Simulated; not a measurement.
# AgB2Au: what a guessed cell relaxes into, part 2 of 3

The task: take a trial cell of AgB2Au to zero force and stress.

DFT PBE, scalar-relativistic, plane waves, PAW.

**5. Full relaxation**

The end of the coarse run is made exact in the group found at a tolerance of 0.06 Å and reduced to its primitive cell.

input.yaml

```yaml
crystal:
  lattice:
    - [2.9706499422, 0.0, 0.0]
    - [0.0, 2.9706499422, 0.0]
    - [0.0, 0.0, 5.7237653817]
  atoms:
    - { symbol: Ag, position: [0.0, 0.0, 0.0] }
    - { symbol: B, position: [0.5, 0.5, 0.7155114617] }
    - { symbol: B, position: [0.5, 0.5, 0.2844885383] }
    - { symbol: Au, position: [0.0, 0.0, 0.5] }
basis:
  ecutwfc: 420
kpoints:
  mp_grid: { grid: [16, 16, 8] }
hamiltonian:
  xc: pbe
scf:
  occupations: { method: gaussian, width: 0.1 }
output:
  forces: true
  stress: true
  eigenvalues: true
relax:
  adjacent_minimum: "off"
  f_tol: 0.01
  max_steps: 80
  cell: { stress_tol: 0.05 }
```

On the command line:

```bash
dft run input.yaml --threads 1 --pin off --max-ram 2560MiB --backend cpu --events-out ev --progress --plain --runs-dir out
```

Log:

```text
Warning: RAYON_NUM_THREADS=1 ignored (pool sized by the plan → 1); use --threads N
Engine: dft, aarch64-unknown-linux-gnu
Pseudopotentials: kind: paw
Pseudopotential: Ag, paw, valence charge 19, recommended cutoff 420 eV (normal), Ag.paw
Pseudopotential: B, paw, valence charge 3, recommended cutoff 420 eV (normal), B.paw
Pseudopotential: Au, paw, valence charge 19, recommended cutoff 420 eV (normal), Au.paw
Functional definition: PBE
  parameter kappa = 0.804
  parameter beta = 0.06672455060314922
  exchange = pbe_x(kappa = kappa, mu = beta*pi^2/3)
  correlation = pbe_c(beta = beta)
Crystal: 4 atoms, lattice volume = 50.511 Å³
Basis set: ecut = 420 eV, 959 PW (Γ), exchange–correlation on 40×40×80 points (8 copies of the dense FFT grid, shifted against one another)
Bands: 27, of which v1, the nominal top of the filled ones, is band 22 counted from 1 (21 counted from 0)
Symmetry: 16 space group operations
Space group: P4/mmm (ITA 123), of the structure as read, at distance tolerance 3.7e-5 Å
k-points: 225 of 2048
Non-local potential: Ag, projectors of the file, l = 0: 3, l = 1: 2, l = 2: 2, l = 3: 1
Non-local potential: B, projectors of the file, l = 0: 2, l = 1: 2, l = 2: 1
Non-local potential: Au, projectors of the file, l = 0: 3, l = 1: 2, l = 2: 2, l = 3: 1
PAW form: soft (Blöchl's): semilocal exchange-correlation on the pseudo side does not see the compensation charge
PAW one-centre angular grid: Ag, 590 points (default); XC on 64 Gauss nodes
PAW one-centre angular grid: B, 110 points (default); XC on 64 Gauss nodes
PAW one-centre angular grid: Au, 590 points (default); XC on 64 Gauss nodes
Initial density: superposition of atomic densities (neutral atoms: chi_scale 0, normalization atom), corrected by the library's trained network
Initial wavefunctions: pseudopotential atomic-orbital guess
Functional: x = pbe(κ = 0.804, μ = 0.2195149727645171), c = pbe(β = 0.06672455060314922)
SCF iter   1: F=—  HF=-21046.421661 eV  |F-HF|=—  |Δ(HF+E_count)|=         —  Δρ=3.45e-3  dr2=2.64e-3  ethr=1.77e-3  ⟨swp⟩=4.8  Hψ=21533  notcnv=0
preconditioner: auto → Kerker (q_TF=auto, 2.666 Å⁻¹)  [metal: Δε(μ)=0.016 eV  Ē_g=8.485 eV  σ=0.100 eV  W_gap=0.09  n_scr=16 (ndim 8)  ℏωp=27.6 eV  f_vac=0.000  D(μ)=1.37/eV (n_scr^D=8)]
SCF iter   2: F=—  HF=-21046.422598 eV  |F-HF|=—  |Δ(HF+E_count)|=   9.37e-4  Δρ=1.81e-3  dr2=7.05e-4  ethr=6.01e-6  ⟨swp⟩=2.0  Hψ=10927  notcnv=0
SCF iter   3: F=—  HF=-21046.422658 eV  |F-HF|=—  |Δ(HF+E_count)|=   5.94e-5  Δρ=3.51e-4  dr2=5.48e-5  ethr=1.60e-6  ⟨swp⟩=2.6  Hψ=8735  notcnv=0
SCF iter   4: F=—  HF=-21046.422578 eV  |F-HF|=—  |Δ(HF+E_count)|=   8.00e-5  Δρ=8.91e-5  dr2=4.60e-6  ethr=1.25e-7  ⟨swp⟩=2.5  Hψ=8864  notcnv=0
SCF iter   5: F=—  HF=-21046.422577 eV  |F-HF|=—  |Δ(HF+E_count)|=   5.04e-7  Δρ=2.21e-5  dr2=2.59e-7  ethr=1.05e-8  ⟨swp⟩=2.3  Hψ=7792  notcnv=0
SCF iter   6: F=—  HF=-21046.422577 eV  |F-HF|=—  |Δ(HF+E_count)|=   1.71e-8  Δρ=1.35e-5  dr2=1.15e-7  ethr=2.27e-10  ⟨swp⟩=5.6  Hψ=21350  notcnv=0
SCF iter   7: F=-21046.422577 eV  HF=-21046.422577 eV  |F-HF|=1.50e-9  |Δ(HF+E_count)|=   1.86e-8  Δρ=2.54e-6  dr2=3.80e-9  ethr=2.27e-10  ⟨swp⟩=3.9  Hψ=17974  notcnv=0
SCF 1 converged in 7 iterations: F = -21046.422577 eV  dr2 = 3.80e-9
relax step   1: F+E_penalty+E_count = -21046.42257707 eV  Δ(F+E_penalty+E_count) = +0.000e0 eV  max|allowed force component| = 9.385e-2 eV/Å  Δτ_max = 0.0000 Å  P = +0.504 GPa  Ω = 50.511 Å³  (7 SCF iters, dr2 threshold 1.00e-7 eV, accepted)
Crystal: 4 atoms, lattice volume = 50.967 Å³
Basis set: ecut = 420 eV, 967 PW (Γ), exchange–correlation on 40×40×80 points (8 copies of the dense FFT grid, shifted against one another)
Initial density: handed on by an earlier stage of this run
Initial wavefunctions: those handed on with the density
iter 1 solved again at ethr=5.28e-6 eV; its pass at ethr=3.10e-3 eV (dr2=2.32e-3 eV) is discarded
SCF iter   1: F=—  HF=-21046.426904 eV  |F-HF|=—  |Δ(HF+E_count)|=         —  Δρ=1.66e-3  dr2=2.51e-3  ethr=5.28e-6  ⟨swp⟩=2.0  Hψ=28375  notcnv=0
preconditioner: auto → Kerker (q_TF=auto, 2.662 Å⁻¹)  [metal: Δε(μ)=0.020 eV  Ē_g=8.453 eV  σ=0.100 eV  W_gap=0.11  n_scr=16 (ndim 8)  ℏωp=27.5 eV  f_vac=0.000  D(μ)=1.44/eV (n_scr^D=8)]
SCF iter   2: F=—  HF=-21046.426466 eV  |F-HF|=—  |Δ(HF+E_count)|=   4.38e-4  Δρ=7.62e-4  dr2=6.80e-4  ethr=5.28e-6  ⟨swp⟩=2.1  Hψ=8632  notcnv=0
SCF iter   3: F=—  HF=-21046.426350 eV  |F-HF|=—  |Δ(HF+E_count)|=   1.16e-4  Δρ=3.43e-4  dr2=1.62e-4  ethr=1.54e-6  ⟨swp⟩=1.2  Hψ=6148  notcnv=0
SCF iter   4: F=—  HF=-21046.426235 eV  |F-HF|=—  |Δ(HF+E_count)|=   1.16e-4  Δρ=1.08e-4  dr2=1.67e-5  ethr=3.67e-7  ⟨swp⟩=2.4  Hψ=9532  notcnv=0
SCF iter   5: F=—  HF=-21046.426232 eV  |F-HF|=—  |Δ(HF+E_count)|=   2.61e-6  Δρ=4.80e-5  dr2=1.24e-6  ethr=3.80e-8  ⟨swp⟩=2.0  Hψ=6871  notcnv=0
SCF iter   6: F=-21046.426232 eV  HF=-21046.426232 eV  |F-HF|=3.83e-8  |Δ(HF+E_count)|=   2.34e-7  Δρ=1.21e-5  dr2=7.80e-8  ethr=9.09e-10  ⟨swp⟩=4.9  Hψ=22528  notcnv=0
SCF 2 converged in 6 iterations: F = -21046.426232 eV  dr2 = 7.80e-8
relax step   2: F+E_penalty+E_count = -21046.42623180 eV  Δ(F+E_penalty+E_count) = -3.655e-3 eV  max|allowed force component| = 1.095e-1 eV/Å  Δτ_max = 0.0160 Å  P = -0.368 GPa  Ω = 50.967 Å³  energy of the carried Pulay correction = -3.336e-4 eV  (6 SCF iters, dr2 threshold 4.00e-7 eV, accepted)
Crystal: 4 atoms, lattice volume = 52.124 Å³
Basis set: ecut = 420 eV, 1003 PW (Γ), exchange–correlation on 40×40×80 points (8 copies of the dense FFT grid, shifted against one another)
iter 1 solved again at ethr=6.59e-5 eV; its pass at ethr=3.10e-3 eV (dr2=2.90e-2 eV) is discarded
SCF iter   1: F=—  HF=-21046.456059 eV  |F-HF|=—  |Δ(HF+E_count)|=         —  Δρ=5.13e-3  dr2=2.92e-2  ethr=6.59e-5  ⟨swp⟩=1.0  Hψ=33516  notcnv=0
preconditioner: auto → Kerker (q_TF=auto, 2.652 Å⁻¹)  [metal: Δε(μ)=0.003 eV  Ē_g=8.418 eV  σ=0.100 eV  W_gap=0.02  n_scr=16 (ndim 8)  ℏωp=27.2 eV  f_vac=0.000  D(μ)=1.77/eV (n_scr^D=16)]
SCF iter   2: F=—  HF=-21046.451824 eV  |F-HF|=—  |Δ(HF+E_count)|=   4.23e-3  Δρ=2.89e-3  dr2=1.17e-2  ethr=6.59e-5  ⟨swp⟩=1.0  Hψ=6077  notcnv=0
SCF iter   3: F=—  HF=-21046.449428 eV  |F-HF|=—  |Δ(HF+E_count)|=   2.40e-3  Δρ=1.26e-3  dr2=1.51e-3  ethr=2.65e-5  ⟨swp⟩=1.8  Hψ=6417  notcnv=0
SCF iter   4: F=—  HF=-21046.449053 eV  |F-HF|=—  |Δ(HF+E_count)|=   3.75e-4  Δρ=3.85e-4  dr2=1.55e-4  ethr=3.44e-6  ⟨swp⟩=2.0  Hψ=8079  notcnv=0
SCF iter   5: F=—  HF=-21046.448948 eV  |F-HF|=—  |Δ(HF+E_count)|=   1.05e-4  Δρ=1.78e-4  dr2=1.61e-5  ethr=3.52e-7  ⟨swp⟩=1.9  Hψ=6506  notcnv=0
SCF iter   6: F=—  HF=-21046.448944 eV  |F-HF|=—  |Δ(HF+E_count)|=   3.59e-6  Δρ=4.12e-5  dr2=1.16e-6  ethr=3.66e-8  ⟨swp⟩=2.4  Hψ=10026  notcnv=0
SCF iter   7: F=-21046.448944 eV  HF=-21046.448944 eV  |F-HF|=3.68e-8  |Δ(HF+E_count)|=   1.40e-7  Δρ=9.53e-6  dr2=6.34e-8  ethr=9.09e-10  ⟨swp⟩=5.1  Hψ=23529  notcnv=0
SCF 3 converged in 7 iterations: F = -21046.448944 eV  dr2 = 6.34e-8
relax step   3: F+E_penalty+E_count = -21046.44894422 eV  Δ(F+E_penalty+E_count) = -2.271e-2 eV  max|allowed force component| = 2.532e-1 eV/Å  Δτ_max = 0.0721 Å  P = -1.876 GPa  Ω = 52.124 Å³  energy of the carried Pulay correction = -1.166e-3 eV  (7 SCF iters, dr2 threshold 4.00e-7 eV, accepted)
[... from here on, the SCF cycles and remarks between the steps are left out ...]
relax step   4: F+E_penalty+E_count = -21046.58957681 eV  Δ(F+E_penalty+E_count) = -1.406e-1 eV  max|allowed force component| = 7.046e-1 eV/Å  Δτ_max = 0.1361 Å  P = -2.675 GPa  Ω = 54.068 Å³  energy of the carried Pulay correction = -2.524e-3 eV  (8 SCF iters, dr2 threshold 4.00e-7 eV, accepted)
relax step   5: F+E_penalty+E_count = -21046.66629346 eV  Δ(F+E_penalty+E_count) = -7.672e-2 eV  max|allowed force component| = 1.974e0 eV/Å  Δτ_max = 0.1946 Å  P = +2.491 GPa  Ω = 56.278 Å³  energy of the carried Pulay correction = -4.008e-3 eV  (9 SCF iters, dr2 threshold 4.00e-7 eV, accepted)
relax step   6: F+E_penalty+E_count = -21046.67771477 eV  Δ(F+E_penalty+E_count) = -1.142e-2 eV  max|allowed force component| = 7.486e-1 eV/Å  Δτ_max = 0.1490 Å  P = -1.419 GPa  Ω = 54.210 Å³  energy of the carried Pulay correction = -2.621e-3 eV  (8 SCF iters, dr2 threshold 4.00e-7 eV, accepted)
relax step   7: F+E_penalty+E_count = -21046.77539780 eV  Δ(F+E_penalty+E_count) = -9.768e-2 eV  max|allowed force component| = 7.655e-2 eV/Å  Δτ_max = 0.0819 Å  P = -0.331 GPa  Ω = 55.440 Å³  energy of the carried Pulay correction = -3.452e-3 eV  (8 SCF iters, dr2 threshold 4.00e-7 eV, accepted)
relax step   8: F+E_penalty+E_count = -21046.77575449 eV  Δ(F+E_penalty+E_count) = -3.567e-4 eV  max|allowed force component| = 4.168e-3 eV/Å  Δτ_max = 0.0033 Å  P = -0.047 GPa  Ω = 55.382 Å³  energy of the carried Pulay correction = -3.414e-3 eV  (5 SCF iters, dr2 threshold 4.00e-7 eV, accepted)
relax step   9: F+E_penalty+E_count = -21046.77577872 eV  Δ(F+E_penalty+E_count) = -2.424e-5 eV  max|allowed force component| = 1.748e-4 eV/Å  Δτ_max = 0.0002 Å  P = +0.003 GPa  Ω = 55.358 Å³  energy of the carried Pulay correction = -3.398e-3 eV  (5 SCF iters, dr2 threshold 1.28e-8 eV, accepted)
relax step  10: F+E_penalty+E_count = -21046.78160194 eV  Δ(F+E_penalty+E_count) = -5.823e-3 eV  max|allowed force component| = 1.742e-3 eV/Å  Δτ_max = 0.0000 Å  P = +0.107 GPa  Ω = 55.358 Å³  stress off target by 1.62e-1 GPa  SCF on the basis re-selected at this cell (its energy is not comparable with the rows above)  (7 SCF iters)
relax step  11: F+E_penalty+E_count = -21046.78159920 eV  Δ(F+E_penalty+E_count) = +2.734e-6 eV  max|allowed force component| = 2.190e-4 eV/Å  Δτ_max = 0.0003 Å  P = +0.007 GPa  Ω = 55.423 Å³  energy of the carried Pulay correction = -4.316e-5 eV  (6 SCF iters, dr2 threshold 6.53e-8 eV, accepted)
iter 1 solved again at ethr=3.92e-8 eV; its pass at ethr=3.10e-3 eV (dr2=1.73e-5 eV) is discarded
SCF iter   1: F=—  HF=-21046.781626 eV  |F-HF|=—  |Δ(HF+E_count)|=         —  Δρ=6.52e-5  dr2=5.60e-8  ethr=3.92e-8  ⟨swp⟩=3.4  Hψ=37794  notcnv=0
preconditioner: auto → Kerker (q_TF=auto, 2.625 Å⁻¹)  [metal: Δε(μ)=0.004 eV  Ē_g=8.460 eV  σ=0.100 eV  W_gap=0.02  n_scr=16 (ndim 8)  ℏωp=26.4 eV  f_vac=0.000  D(μ)=2.10/eV (n_scr^D=16)]
SCF iter   2: F=—  HF=-21046.781642 eV  |F-HF|=—  |Δ(HF+E_count)|=   1.56e-5  Δρ=3.31e-5  dr2=1.42e-8  ethr=1.27e-10  ⟨swp⟩=2.0  Hψ=8802  notcnv=0
SCF iter   3: F=—  HF=-21046.781645 eV  |F-HF|=—  |Δ(HF+E_count)|=   2.87e-6  Δρ=1.23e-6  dr2=5.68e-10  ethr=3.23e-11  ⟨swp⟩=1.0  Hψ=6075  notcnv=0
SCF iter   4: F=—  HF=-21046.781645 eV  |F-HF|=—  |Δ(HF+E_count)|=   2.29e-9  Δρ=3.95e-7  dr2=1.38e-10  ethr=1.29e-12  ⟨swp⟩=2.5  Hψ=9607  notcnv=0
SCF iter   5: F=-21046.781645 eV  HF=-21046.781645 eV  |F-HF|=1.09e-11  |Δ(HF+E_count)|=  8.00e-11  Δρ=1.60e-7  dr2=2.33e-11  ethr=1.00e-12  ⟨swp⟩=4.1  Hψ=20275  notcnv=0
SCF 12 converged in 5 iterations: F = -21046.781645 eV  dr2 = 2.33e-11
relax step  12: F+E_penalty+E_count = -21046.78164495 eV  Δ(F+E_penalty+E_count) = -4.574e-5 eV  max|allowed force component| = 1.857e-4 eV/Å  Δτ_max = 0.0000 Å  P = +0.007 GPa  Ω = 55.423 Å³  stress off target by 7.91e-3 GPa  SCF on the basis re-selected at this cell (its energy is not comparable with the rows above)  (5 SCF iters)
basis re-selected at this cell: Δ(F+E_penalty+E_count) = -4.574e-5 eV, ΔP = -0.000 GPa vs the last step (what re-selecting the basis moved, of the pressure what is left beyond the Pulay correction that the steps carried, after the strain that the cell walked since its last selection, with what the two solves' SCF thresholds leave and, on support functions, any second-order correction that the steps lacked; it is no measure of the basis error at this ecutwfc). This SCF's stress stands 7.91e-3 GPa from its target on what of the cell is left free (relax.cell.stress_tol is 5.00e-2 GPa) and its largest allowed force component is 1.86e-4 eV/Å (relax.f_tol is 1.00e-2 eV/Å): within both
SCF converged after 5 iterations
Free energy (F): -21046.781645 eV
Harris-Foulkes:  -21046.781645 eV  (|F-HF|=1.09e-11)
Internal energy: -21046.771123 eV  (E = F + TS)
E sigma→0 (E₀):  -21046.776384 eV
Entropy (-TS):   -0.010522 eV (-2.631 meV/atom)
Fermi energy:    14.156905 eV
--- Per-component energies (eV) ---
  E_band       = -595.031785
  E_kinetic    = 1216.551551
  E_local      = -5060.717592  (includes V_loc(G=0)·N_el)
  E_nonlocal   = 178.407809
  E_hartree    = 2214.309643
  E_xc         = -473.005114
  E_vxc        = -581.077101  (∫ρ·V_xc dr)
  E_paw        = -13764.853754  (= ΣΔE_a)
  E_vpaw       = -776.817673  (= ΣTr[D̂ρ^β])
  E_aug_tail   = 0.001756  (compensation charges beyond the density's cutoff)
  E_ewald      = -5357.465422
  E_smearing   = -0.010522  (= −TS)
  E_closure    = -0.000000  (closes the sum)
  Σ components = -21046.781645   (vs F -21046.781645, Δ=0.00e0)
--- Forces (eV/Å), atoms counted from 1 ---
  atom   1  Ag     0.00000000    -0.00000000     0.00000000
  atom   2  B      0.00000000     0.00000000     0.00018566
  atom   3  B      0.00000000     0.00000000    -0.00018566
  atom   4  Au    -0.00000000    -0.00000000     0.00000000
  max |Σ_I F_I| component: 4.73e-30 eV/Å
--- Stress (GPa, compression-positive) ---
        0.007907       0.000000       0.000000
        0.000000       0.007907       0.000000
        0.000000       0.000000       0.005555
  P = ⅓ Tr σ = 0.0071 GPa (0.071 kbar)
--- Band table (eV; the first three rows and the last of 225) ---
  k-point 0: bands = ["-92.6132", "-77.7070", "-44.0573", "-44.0573", "-43.9963", "-41.2600", "-41.1454", "-41.1454", "1.5517", "6.8381", "7.5699", "8.4429", "8.5803", "8.5803", "8.8145", "9.2433", "9.3490", "10.5759", "10.6489", "10.6489", "13.0537", "13.5666", "13.5666", "18.6434", "19.5011", "20.1420", "20.1420"]
  k-point 1: bands = ["-92.6132", "-77.7070", "-44.0573", "-44.0573", "-43.9958", "-41.2607", "-41.1454", "-41.1454", "1.5701", "6.8424", "7.5745", "8.1694", "8.6214", "8.6214", "9.0989", "9.2445", "9.3418", "10.5633", "10.5633", "10.5742", "13.0885", "13.6268", "13.6268", "18.4185", "19.2792", "20.0275", "20.0275"]
  k-point 2: bands = ["-92.6132", "-77.7070", "-44.0573", "-44.0573", "-43.9947", "-41.2622", "-41.1454", "-41.1454", "1.6156", "6.8010", "7.5857", "7.9734", "8.7341", "8.7341", "9.2474", "9.3242", "9.3313", "10.3512", "10.3512", "10.5703", "13.2607", "13.7661", "13.7661", "17.7497", "19.0156", "19.7741", "19.7741"]
  k-point 224: bands = ["-92.6116", "-77.7046", "-44.0885", "-44.0885", "-43.9876", "-41.2605", "-41.1676", "-41.1676", "3.3905", "7.6903", "7.6903", "8.6250", "8.6250", "8.6363", "9.0903", "9.7627", "10.3290", "10.9352", "11.2300", "11.2300", "13.0035", "13.3958", "13.8743", "14.7176", "16.2952", "16.2952", "17.0012"]
--- Relaxed structure (10 steps of the walk, 10 accepted, 2 SCFs on fresh bases) ---
  F+E_penalty+E_count = -21046.78164495 eV   max|allowed force component| = 1.857e-4 eV/Å   (the final SCF, on the basis selected at the relaxed cell)
  cell:  # Å, volume = 55.4231 Å³
    - [3.1952089496674523, -1.5574098979935488e-33, 0.0]
    - [-1.5574098979935488e-33, 3.1952089496674523, 0.0]
    - [0.0, 0.0, 5.42866015272029]
  atoms:
    - { symbol: Ag, position: [-4.092516119533387e-34, 1.0636489914628853e-35, 0.0] }
    - { symbol: B, position: [0.5, 0.5, 0.6534079337093863] }
    - { symbol: B, position: [0.5, 0.5, 0.34659206629061395] }
    - { symbol: Au, position: [-5.064995197442312e-35, -4.3052459178259645e-36, 0.5] }
```

Wall time 3.2 min (1 thread of Arm Neoverse V1, shared host); peak memory 0.54 GiB.

Relaxation path:

| step | E - E(step 1) (eV/cell) | largest force component (eV/Å) | pressure (GPa) | volume (Å³) |
| --- | --- | --- | --- | --- |
| 1 | 0.0000 | 0.0939 | 0.50 | 50.51 |
| 2 | -0.0037 | 0.1095 | -0.37 | 50.97 |
| 3 | -0.0264 | 0.2532 | -1.88 | 52.12 |
| 4 | -0.1670 | 0.7046 | -2.67 | 54.07 |
| 5 | -0.2437 | 1.9739 | 2.49 | 56.28 |
| 6 | -0.2551 | 0.7486 | -1.42 | 54.21 |
| 7 | -0.3528 | 0.0766 | -0.33 | 55.44 |
| 8 | -0.3532 | 0.0042 | -0.05 | 55.38 |
| 9 | -0.3532 | 0.0002 | 0.00 | 55.36 |
| 10 | -0.3590 | 0.0017 | 0.11 | 55.36 |
| 11 | -0.3590 | 0.0002 | 0.01 | 55.42 |
| 12 | -0.3591 | 0.0002 | 0.01 | 55.42 |

Step 1 is the start. Steps 10, 12 each repeat the geometry before them on a plane-wave basis chosen anew, so the energy can jump there without any move.

|  | before | after | change |
| --- | --- | --- | --- |
| a (Å) | 2.971 | 3.195 | +7.6 % |
| b (Å) | 2.971 | 3.195 | +7.6 % |
| c (Å) | 5.724 | 5.429 | -5.2 % |
| volume (Å³/atom) | 12.63 | 13.86 | +9.7 % |
| shortest distance (Å) | 2.436 | 1.666 | -31.6 % |
| space group (0.01 Å) | P4/mmm | P4/mmm | same |

The run keeps the 16 symmetry operations of the start, so it could not have lowered the symmetry.

(Continued in part 3 of 3.)
